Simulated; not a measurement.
# Ga3Se: a listed cell, distorted in several ways

A set of self-consistent runs on Ga3Se under moves of single atoms, further strains and shifts, swapped elements, distortions that keep the symmetry, to map its energy surface near the listed cell.

Method: DFT PBE, scalar-relativistic, plane waves, PAW.

## 1. The starting structure

Symmetry: Pm-3m, No. 221, cubic system. Conventional cell: a = 4.432 Å, b = 4.432 Å, c = 4.432 Å, α = 90.00°, β = 90.00°, γ = 90.00°. Ga (site symmetry 4/mmm) has 8 Ga at 3.13 Å and 4 Se at 3.13 Å as nearest neighbours. Around Se (site symmetry m-3m) lie 12 Ga at 3.13 Å.

Coordinates:

```
CELL_PARAMETERS angstrom
4.43246 0.00000 0.00000
0.00000 4.43246 0.00000
0.00000 0.00000 4.43246
ATOMIC_POSITIONS crystal
Ga 0.00000 0.50000 0.50000
Ga 0.50000 0.00000 0.50000
Ga 0.50000 0.50000 0.00000
Se 0.00000 0.00000 0.00000
```

The structure comes from the Materials Project (structure only).

## 2. A change within the space group

Against the listed cell: strain xx, yy, zz, yz, xz, xy = +2.4, +2.4, +2.4, +0.0, +0.0, +0.0 %.

input.yaml

```yaml
crystal:
  lattice:
    - [4.5387555107, 0.0, 0.0]
    - [0.0, 4.5387555107, 0.0]
    - [0.0, 0.0, 4.5387555107]
  atoms:
    - { symbol: Ga, position: [0.0, 0.5, 0.5] }
    - { symbol: Ga, position: [0.5, 0.0, 0.5] }
    - { symbol: Ga, position: [0.5, 0.5, 0.0] }
    - { symbol: Se, position: [0.0, 0.0, 0.0] }
basis:
  ecutwfc: 420
kpoints:
  mp_grid: { grid: [10, 10, 10] }
hamiltonian:
  xc: pbe
scf:
  occupations: { method: gaussian, width: 0.1 }
output:
  forces: true
  stress: true
  eigenvalues: true
```

The program printed (excerpt; [...] marks lines left out):

```text
Warning: RAYON_NUM_THREADS=1 ignored (pool sized by the plan → 1); use --threads N
[...]
Pseudopotentials: kind: paw
Pseudopotential: Ga, paw, valence charge 13, recommended cutoff 420 eV (normal), Ga.paw
Pseudopotential: Se, paw, valence charge 16, recommended cutoff 420 eV (normal), Se.paw
Functional definition: PBE
[...]
Crystal: 4 atoms, lattice volume = 93.500 Å³
Basis set: ecut = 420 eV, 1839 PW (Γ), exchange–correlation on 64×64×64 points (8 copies of the dense FFT grid, shifted against one another)
Bands: 33, of which v1, the nominal top of the filled ones, is band 28 counted from 1 (27 counted from 0)
Symmetry: 48 space group operations
Space group: Pm-3m (ITA 221), of the structure as read, at distance tolerance 4.5e-5 Å
k-points: 56 of 1000
[...]
SCF iter   1: F=—  HF=-16818.255337 eV  |F-HF|=—  |Δ(HF+E_count)|=         —  Δρ=1.54e-3  dr2=5.88e-3  ethr=1.77e-3  ⟨swp⟩=6.0  Hψ=6726  notcnv=0
[...]
SCF iter   7: F=-16818.253031 eV  HF=-16818.253031 eV  |F-HF|=4.39e-8  |Δ(HF+E_count)|=   1.86e-7  Δρ=5.78e-6  dr2=2.36e-8  ethr=1.82e-10  ⟨swp⟩=7.4  Hψ=8311  notcnv=0
[...]
SCF converged after 7 iterations
Free energy (F): -16818.253031 eV
[...]
E sigma→0 (E₀):  -16818.247979 eV
Entropy (-TS):   -0.010104 eV (-2.526 meV/atom)
Fermi energy:    7.771424 eV
[...]
--- Forces (eV/Å), atoms counted from 1 ---
  atom   1  Ga     0.00000000    -0.00000000     0.00000000
  atom   2  Ga     0.00000000    -0.00000000    -0.00000000
  atom   3  Ga     0.00000000    -0.00000000     0.00000000
  atom   4  Se    -0.00000000    -0.00000000     0.00000000
[...]
--- Stress (GPa, compression-positive) ---
       -2.802310       0.000000       0.000000
        0.000000      -2.802310       0.000000
        0.000000       0.000000      -2.802310
  P = ⅓ Tr σ = -2.8023 GPa (-28.023 kbar)
--- Band table (eV; the first three rows and the last of 56) ---
[...]
```

Wall time 6.8 s (1 thread of an x86-64 CPU, shared host); peak memory 0.48 GiB.

## 3. One atom moved

The change: atom 2 (Ga) moved by 0.15 Å.

input.yaml

```yaml
crystal:
  lattice:
    - [4.432465, 0.0, 0.0]
    - [0.0, 4.432465, 0.0]
    - [0.0, 0.0, 4.432465]
  atoms:
    - { symbol: Ga, position: [0.0, 0.5, 0.5] }
    - { symbol: Ga, position: [0.5338412148, 0.0, 0.5] }
    - { symbol: Ga, position: [0.5, 0.5, 0.0] }
    - { symbol: Se, position: [0.0, 0.0, 0.0] }
basis:
  ecutwfc: 420
kpoints:
  mp_grid: { grid: [8, 8, 8] }
hamiltonian:
  xc: pbe
scf:
  occupations: { method: gaussian, width: 0.1 }
output:
  forces: true
  stress: true
  eigenvalues: true
```

The program printed (excerpt; [...] marks lines left out):

```text
Warning: RAYON_NUM_THREADS=1 ignored (pool sized by the plan → 1); use --threads N
[...]
[... 4 set-up lines as earlier in the session ...]
[...]
Crystal: 4 atoms, lattice volume = 87.084 Å³
Basis set: ecut = 420 eV, 1743 PW (Γ), exchange–correlation on 60×60×60 points (8 copies of the dense FFT grid, shifted against one another)
Bands: 33, of which v1, the nominal top of the filled ones, is band 28 counted from 1 (27 counted from 0)
Symmetry: 4 space group operations
Space group: Pmm2 (ITA 25), of the structure as read, at distance tolerance 4.4e-5 Å
k-points: 125 of 512 (time reversal used)
[...]
SCF iter   1: F=—  HF=-16818.315636 eV  |F-HF|=—  |Δ(HF+E_count)|=         —  Δρ=9.91e-4  dr2=1.72e-3  ethr=1.77e-3  ⟨swp⟩=6.1  Hψ=15385  notcnv=0
[...]
SCF iter   7: F=-16818.314203 eV  HF=-16818.314203 eV  |F-HF|=5.63e-9  |Δ(HF+E_count)|=   2.52e-7  Δρ=8.10e-6  dr2=4.83e-8  ethr=1.82e-10  ⟨swp⟩=7.7  Hψ=18516  notcnv=0
[...]
SCF converged after 7 iterations
Free energy (F): -16818.314203 eV
[...]
E sigma→0 (E₀):  -16818.310759 eV
Entropy (-TS):   -0.006887 eV (-1.722 meV/atom)
Fermi energy:    8.653292 eV
[...]
--- Forces (eV/Å), atoms counted from 1 ---
  atom   1  Ga     0.14557296     0.00000000     0.00000000
  atom   2  Ga    -0.14734923     0.00000000     0.00000000
  atom   3  Ga    -0.06634561     0.00000000     0.00000000
  atom   4  Se     0.06818685     0.00000000     0.00000000
[...]
--- Stress (GPa, compression-positive) ---
       -0.419074       0.000000       0.000000
        0.000000      -0.412376       0.000000
        0.000000       0.000000      -0.477920
  P = ⅓ Tr σ = -0.4365 GPa (-4.365 kbar)
--- Band table (eV; the first three rows and the last of 125) ---
[...]
```

Run time: 19 s. Hardware: 1 thread of an x86-64 CPU, shared host; peak memory 0.57 GiB.

Sizes of the forces (eV/Å): Ga1 0.15, Ga2 0.15, Ga3 0.07, Se4 0.07.

## 4. A single atom displaced

Against the listed cell: atom 1 (Ga) moved by 0.22 Å.

Changes to input.yaml since step 3:

```diff
@@ -6,4 +6,4 @@
   atoms:
-    - { symbol: Ga, position: [0.0, 0.5, 0.5] }
-    - { symbol: Ga, position: [0.5338412148, 0.0, 0.5] }
+    - { symbol: Ga, position: [-0.0435243143, 0.5054845329, 0.4744611633] }
+    - { symbol: Ga, position: [0.5, 0.0, 0.5] }
     - { symbol: Ga, position: [0.5, 0.5, 0.0] }
```

The program printed (excerpt; [...] marks lines left out):

```text
Warning: RAYON_NUM_THREADS=1 ignored (pool sized by the plan → 1); use --threads N
[...]
[... 4 set-up lines as earlier in the session ...]
[...]
Crystal: 4 atoms, lattice volume = 87.084 Å³
Basis set: ecut = 420 eV, 1743 PW (Γ), exchange–correlation on 60×60×60 points (8 copies of the dense FFT grid, shifted against one another)
Bands: 33, of which v1, the nominal top of the filled ones, is band 28 counted from 1 (27 counted from 0)
Symmetry: 1 space group operations
Space group: P1 (ITA 1), of the structure as read, at distance tolerance 4.4e-5 Å
k-points: 260 of 512 (time reversal used)
[...]
SCF iter   1: F=—  HF=-16818.294704 eV  |F-HF|=—  |Δ(HF+E_count)|=         —  Δρ=9.23e-4  dr2=1.35e-3  ethr=1.77e-3  ⟨swp⟩=6.1  Hψ=32422  notcnv=0
[...]
SCF iter   7: F=-16818.293331 eV  HF=-16818.293331 eV  |F-HF|=1.53e-9  |Δ(HF+E_count)|=   1.95e-7  Δρ=8.53e-6  dr2=5.56e-8  ethr=1.82e-10  ⟨swp⟩=7.8  Hψ=38887  notcnv=0
[...]
SCF converged after 7 iterations
Free energy (F): -16818.293331 eV
[...]
E sigma→0 (E₀):  -16818.289408 eV
Entropy (-TS):   -0.007846 eV (-1.962 meV/atom)
Fermi energy:    8.642861 eV
[...]
--- Forces (eV/Å), atoms counted from 1 ---
  atom   1  Ga     0.26021373    -0.02555380     0.11913709
  atom   2  Ga    -0.18363674     0.02736347     0.05509002
  atom   3  Ga    -0.19450269    -0.01219456    -0.12885009
  atom   4  Se     0.11795221     0.01039105    -0.04541075
[...]
--- Stress (GPa, compression-positive) ---
       -0.520532      -0.015857       0.078174
       -0.015857      -0.341007      -0.005464
        0.078174      -0.005464      -0.304856
  P = ⅓ Tr σ = -0.3888 GPa (-3.888 kbar)
--- Band table (eV; the first three rows and the last of 260) ---
[...]
```

Wall time 40 s (1 thread of an x86-64 CPU, shared host); peak memory 0.79 GiB.

Sizes of the forces (eV/Å): Ga1 0.29, Ga2 0.19, Ga3 0.23, Se4 0.13.

## 5. A distortion of lower symmetry

Against the listed cell: strain xx, yy, zz, yz, xz, xy = +4.3, +3.2, +3.2, +6.0, -2.2, -2.2 %; atoms moved by 0.25 Å root mean square, at most 0.26 Å.

input.yaml

```yaml
crystal:
  lattice:
    - [4.6209777364, -0.0962731398, -0.0962731398]
    - [-0.0962731398, 4.5755449702, 0.2659479]
    - [-0.0962731398, 0.2659479, 4.5755449702]
  atoms:
    - { symbol: Ga, position: [-0.0474934241, 0.4909430281, 0.4909430281] }
    - { symbol: Ga, position: [0.534856683, 0.0018739598, 0.5463780374] }
    - { symbol: Ga, position: [0.534856683, 0.5463780374, 0.0018739598] }
    - { symbol: Se, position: [-0.022219942, -0.0391950253, -0.0391950253] }
basis:
  ecutwfc: 420
kpoints:
  mp_grid: { grid: [8, 8, 8] }
hamiltonian:
  xc: pbe
scf:
  occupations: { method: gaussian, width: 0.1 }
output:
  forces: true
  stress: true
  eigenvalues: true
  populations: true
```

The program printed (excerpt; [...] marks lines left out):

```text
Warning: RAYON_NUM_THREADS=1 ignored (pool sized by the plan → 1); use --threads N
[...]
[... 4 set-up lines as earlier in the session ...]
[...]
Crystal: 4 atoms, lattice volume = 96.336 Å³
Basis set: ecut = 420 eV, 1893 PW (Γ), exchange–correlation on 64×64×64 points (8 copies of the dense FFT grid, shifted against one another)
Bands: 33, of which v1, the nominal top of the filled ones, is band 28 counted from 1 (27 counted from 0)
Symmetry: 2 space group operations
Space group: Cm (ITA 8), of the structure as read, at distance tolerance 4.6e-5 Å
k-points: 150 of 512 (time reversal used)
[...]
SCF converged after 8 iterations
Free energy (F): -16817.967887 eV
[...]
E sigma→0 (E₀):  -16817.962927 eV
Entropy (-TS):   -0.009920 eV (-2.480 meV/atom)
Fermi energy:    7.473079 eV
[...]
--- Forces (eV/Å), atoms counted from 1 ---
  atom   1  Ga     0.40339524     0.07806925     0.07806925
  atom   2  Ga    -0.37807541     0.16093260    -0.43821717
  atom   3  Ga    -0.37807541    -0.43821717     0.16093260
  atom   4  Se     0.35274427     0.19923886     0.19923886
[...]
--- Stress (GPa, compression-positive) ---
       -1.170333       1.006995       1.006995
        1.006995      -0.853530      -1.195308
        1.006995      -1.195308      -0.853530
  P = ⅓ Tr σ = -0.9591 GPa (-9.591 kbar)
--- Band table (eV; the first three rows and the last of 150) ---
[...]
--- Löwdin populations: 4 sites ---
  site symbol       q [e]
     0     Ga     12.9404
     1     Ga     12.9569
     2     Ga     12.9569
     3     Se     16.0454
  spilling = 0.001824 (of n_electrons = 55.000000)
```

Wall time 36 s (1 thread of an x86-64 CPU, shared host); peak memory 0.63 GiB.

Per atom:

| atom | Löwdin electrons |
| --- | --- |
| Ga1 | 12.94 |
| Ga2 | 12.96 |
| Ga3 | 12.96 |
| Se4 | 16.05 |

## 6. One atom moved

What differs from the listed cell: atom 2 (Ga) moved by 0.04 Å.

input.yaml

```yaml
crystal:
  lattice:
    - [4.432465, 0.0, 0.0]
    - [0.0, 4.432465, 0.0]
    - [0.0, 0.0, 4.432465]
  atoms:
    - { symbol: Ga, position: [0.0, 0.5, 0.5] }
    - { symbol: Ga, position: [0.4975408717, 0.0018274256, 0.4903214126] }
    - { symbol: Ga, position: [0.5, 0.5, 0.0] }
    - { symbol: Se, position: [0.0, 0.0, 0.0] }
basis:
  ecutwfc: 420
kpoints:
  mp_grid: { grid: [8, 8, 8] }
hamiltonian:
  xc: pbe
scf:
  occupations: { method: gaussian, width: 0.1 }
output:
  forces: true
  stress: true
  eigenvalues: true
```

The program printed (excerpt; [...] marks lines left out):

```text
Warning: RAYON_NUM_THREADS=1 ignored (pool sized by the plan → 1); use --threads N
[...]
[... 4 set-up lines as earlier in the session ...]
[...]
Crystal: 4 atoms, lattice volume = 87.084 Å³
Basis set: ecut = 420 eV, 1743 PW (Γ), exchange–correlation on 60×60×60 points (8 copies of the dense FFT grid, shifted against one another)
Bands: 33, of which v1, the nominal top of the filled ones, is band 28 counted from 1 (27 counted from 0)
[... 2 set-up lines as earlier in the session ...]
k-points: 260 of 512 (time reversal used)
[...]
SCF iter   1: F=—  HF=-16818.325369 eV  |F-HF|=—  |Δ(HF+E_count)|=         —  Δρ=9.66e-4  dr2=1.58e-3  ethr=1.77e-3  ⟨swp⟩=6.0  Hψ=31006  notcnv=0
[...]
SCF iter   7: F=-16818.324033 eV  HF=-16818.324033 eV  |F-HF|=1.41e-8  |Δ(HF+E_count)|=   2.37e-7  Δρ=7.78e-6  dr2=3.71e-8  ethr=1.82e-10  ⟨swp⟩=7.5  Hψ=38119  notcnv=0
[...]
SCF converged after 7 iterations
Free energy (F): -16818.324033 eV
[...]
E sigma→0 (E₀):  -16818.320624 eV
Entropy (-TS):   -0.006819 eV (-1.705 meV/atom)
Fermi energy:    8.649299 eV
[...]
--- Forces (eV/Å), atoms counted from 1 ---
  atom   1  Ga    -0.01060785     0.00788759     0.01938393
  atom   2  Ga     0.01024043    -0.01081450     0.04030518
  atom   3  Ga     0.00494513     0.00794916    -0.04180603
  atom   4  Se    -0.00458317    -0.00502408    -0.01790476
[...]
--- Stress (GPa, compression-positive) ---
       -0.554575      -0.000293       0.001064
       -0.000293      -0.549121      -0.001157
        0.001064      -0.001157      -0.549525
  P = ⅓ Tr σ = -0.5511 GPa (-5.511 kbar)
--- Band table (eV; the first three rows and the last of 260) ---
[...]
```

Wall time 38 s (1 thread of an x86-64 CPU, shared host); peak memory 0.8 GiB.

## 7. One element swapped, cell strained: Ga → In, first probe

The change: In takes all sites of Ga, and lengths are scaled by 1.074 as a first guess of the size; strain xx, yy, zz, yz, xz, xy = +4.9, +4.9, +4.9, +0.0, +0.0, +0.0 %.

input.yaml

```yaml
crystal:
  lattice:
    - [4.9959790503, 0.0, 0.0]
    - [0.0, 4.9959790503, 0.0]
    - [0.0, 0.0, 4.9959790503]
  atoms:
    - { symbol: In, position: [0.0, 0.5, 0.5] }
    - { symbol: In, position: [0.5, 0.0, 0.5] }
    - { symbol: In, position: [0.5, 0.5, 0.0] }
    - { symbol: Se, position: [0.0, 0.0, 0.0] }
basis:
  ecutwfc: 420
kpoints:
  mp_grid: { grid: [4, 4, 4] }
hamiltonian:
  xc: pbe
scf:
  occupations: { method: gaussian, width: 0.1 }
output:
  forces: true
  stress: true
  eigenvalues: true
```

The program printed (excerpt; [...] marks lines left out):

```text
[...]
SCF converged after 8 iterations
Free energy (F): -22262.926777 eV
[...]
E sigma→0 (E₀):  -22262.922257 eV
Entropy (-TS):   -0.009040 eV (-2.260 meV/atom)
Fermi energy:    7.528556 eV
[...]
--- Forces (eV/Å), atoms counted from 1 ---
  atom   1  In     0.00000000    -0.00000000     0.00000000
  atom   2  In     0.00000000    -0.00000000    -0.00000000
  atom   3  In     0.00000000     0.00000000     0.00000000
  atom   4  Se    -0.00000000     0.00000000     0.00000000
[...]
--- Stress (GPa, compression-positive) ---
       -2.931320       0.000000       0.000000
       -0.000000      -2.931320       0.000000
        0.000000      -0.000000      -2.931320
  P = ⅓ Tr σ = -2.9313 GPa (-29.313 kbar)
--- Band table (eV; the first three rows and the last of 10) ---
[...]
```

Wall time 2 s (1 thread of an x86-64 CPU, shared host); peak memory 0.43 GiB.

## 8. One element swapped, cell strained: Ga → In

Changes to input.yaml since step 7:

```diff
@@ -13,3 +13,3 @@
 kpoints:
-  mp_grid: { grid: [4, 4, 4] }
+  mp_grid: { grid: [8, 8, 8] }
 hamiltonian:
@@ -22 +22,2 @@
   eigenvalues: true
+  populations: true
```

The program printed (excerpt; [...] marks lines left out):

```text
Warning: RAYON_NUM_THREADS=1 ignored (pool sized by the plan → 1); use --threads N
[...]
[... 1 set-up line as earlier in the session ...]
Pseudopotential: In, paw, valence charge 13, recommended cutoff 420 eV (normal), In.paw
[... 2 set-up lines as earlier in the session ...]
[...]
Crystal: 4 atoms, lattice volume = 124.699 Å³
Basis set: ecut = 420 eV, 2469 PW (Γ), exchange–correlation on 72×72×72 points (8 copies of the dense FFT grid, shifted against one another)
Bands: 33, of which v1, the nominal top of the filled ones, is band 28 counted from 1 (27 counted from 0)
[... 1 set-up line as earlier in the session ...]
Space group: Pm-3m (ITA 221), of the structure as read, at distance tolerance 5.0e-5 Å
k-points: 35 of 512
[...]
SCF iter   1: F=—  HF=-22262.957087 eV  |F-HF|=—  |Δ(HF+E_count)|=         —  Δρ=2.35e-3  dr2=2.53e-2  ethr=1.77e-3  ⟨swp⟩=6.8  Hψ=4643  notcnv=0
[...]
SCF converged after 8 iterations
Free energy (F): -22262.948629 eV
[...]
E sigma→0 (E₀):  -22262.945790 eV
Entropy (-TS):   -0.005678 eV (-1.420 meV/atom)
Fermi energy:    7.470636 eV
[...]
--- Forces (eV/Å), atoms counted from 1 ---
  atom   1  In     0.00000000    -0.00000000     0.00000000
  atom   2  In     0.00000000    -0.00000000     0.00000000
  atom   3  In     0.00000000    -0.00000000     0.00000000
  atom   4  Se     0.00000000    -0.00000000    -0.00000000
[...]
--- Stress (GPa, compression-positive) ---
       -3.158448      -0.000000       0.000000
       -0.000000      -3.158448       0.000000
        0.000000       0.000000      -3.158448
  P = ⅓ Tr σ = -3.1584 GPa (-31.584 kbar)
--- Band table (eV; the first three rows and the last of 35) ---
[...]
--- Löwdin populations: 4 sites ---
  site symbol       q [e]
     0     In     12.8811
     1     In     12.8811
     2     In     12.8811
     3     Se     16.2758
  spilling = 0.001472 (of n_electrons = 55.000000)
```

It took 6.9 s on 1 thread of an x86-64 CPU, shared host; peak memory 0.47 GiB.

Per atom:

| atom | Löwdin electrons |
| --- | --- |
| In1 | 12.88 |
| In2 | 12.88 |
| In3 | 12.88 |
| Se4 | 16.28 |

## 9. Summary of results

```
step                                         case  energy (meV/atom)  pressure (GPa)  largest force (eV/Å)  gap on the mesh (eV)
   2              a change within the space group               +0.0            -2.8                  0.00                  0.00
   3                               one atom moved             -15.7*            -0.4                  0.15                  0.00
   4                      a single atom displaced             -10.4*            -0.4                  0.29                  0.00
   5               a distortion of lower symmetry             +71.3*            -1.0                  0.60                  0.00
   6                               one atom moved             -18.2*            -0.6                  0.04                  0.00
   8  one element swapped, cell strained: Ga → In                n/a            -3.2                  0.00                  0.00
```

Energies are counted from step 2, with the smearing taken to zero; a star marks another k mesh, which can shift energies by itself, so starred rows don't rank against the others. Other atoms or functionals have another zero of energy (n/a). A gap of 0.00 means none on the mesh at this level.

**Reading.** Among the distorted cells of the listed formula and level the largest force, 0.60 eV/Å, comes in step 5, shared by 2 atoms. The distorted cells of the listed formula and level show no gap on the mesh. Spin polarisation is off in the runs that give these values; a magnetic solution could lie lower.
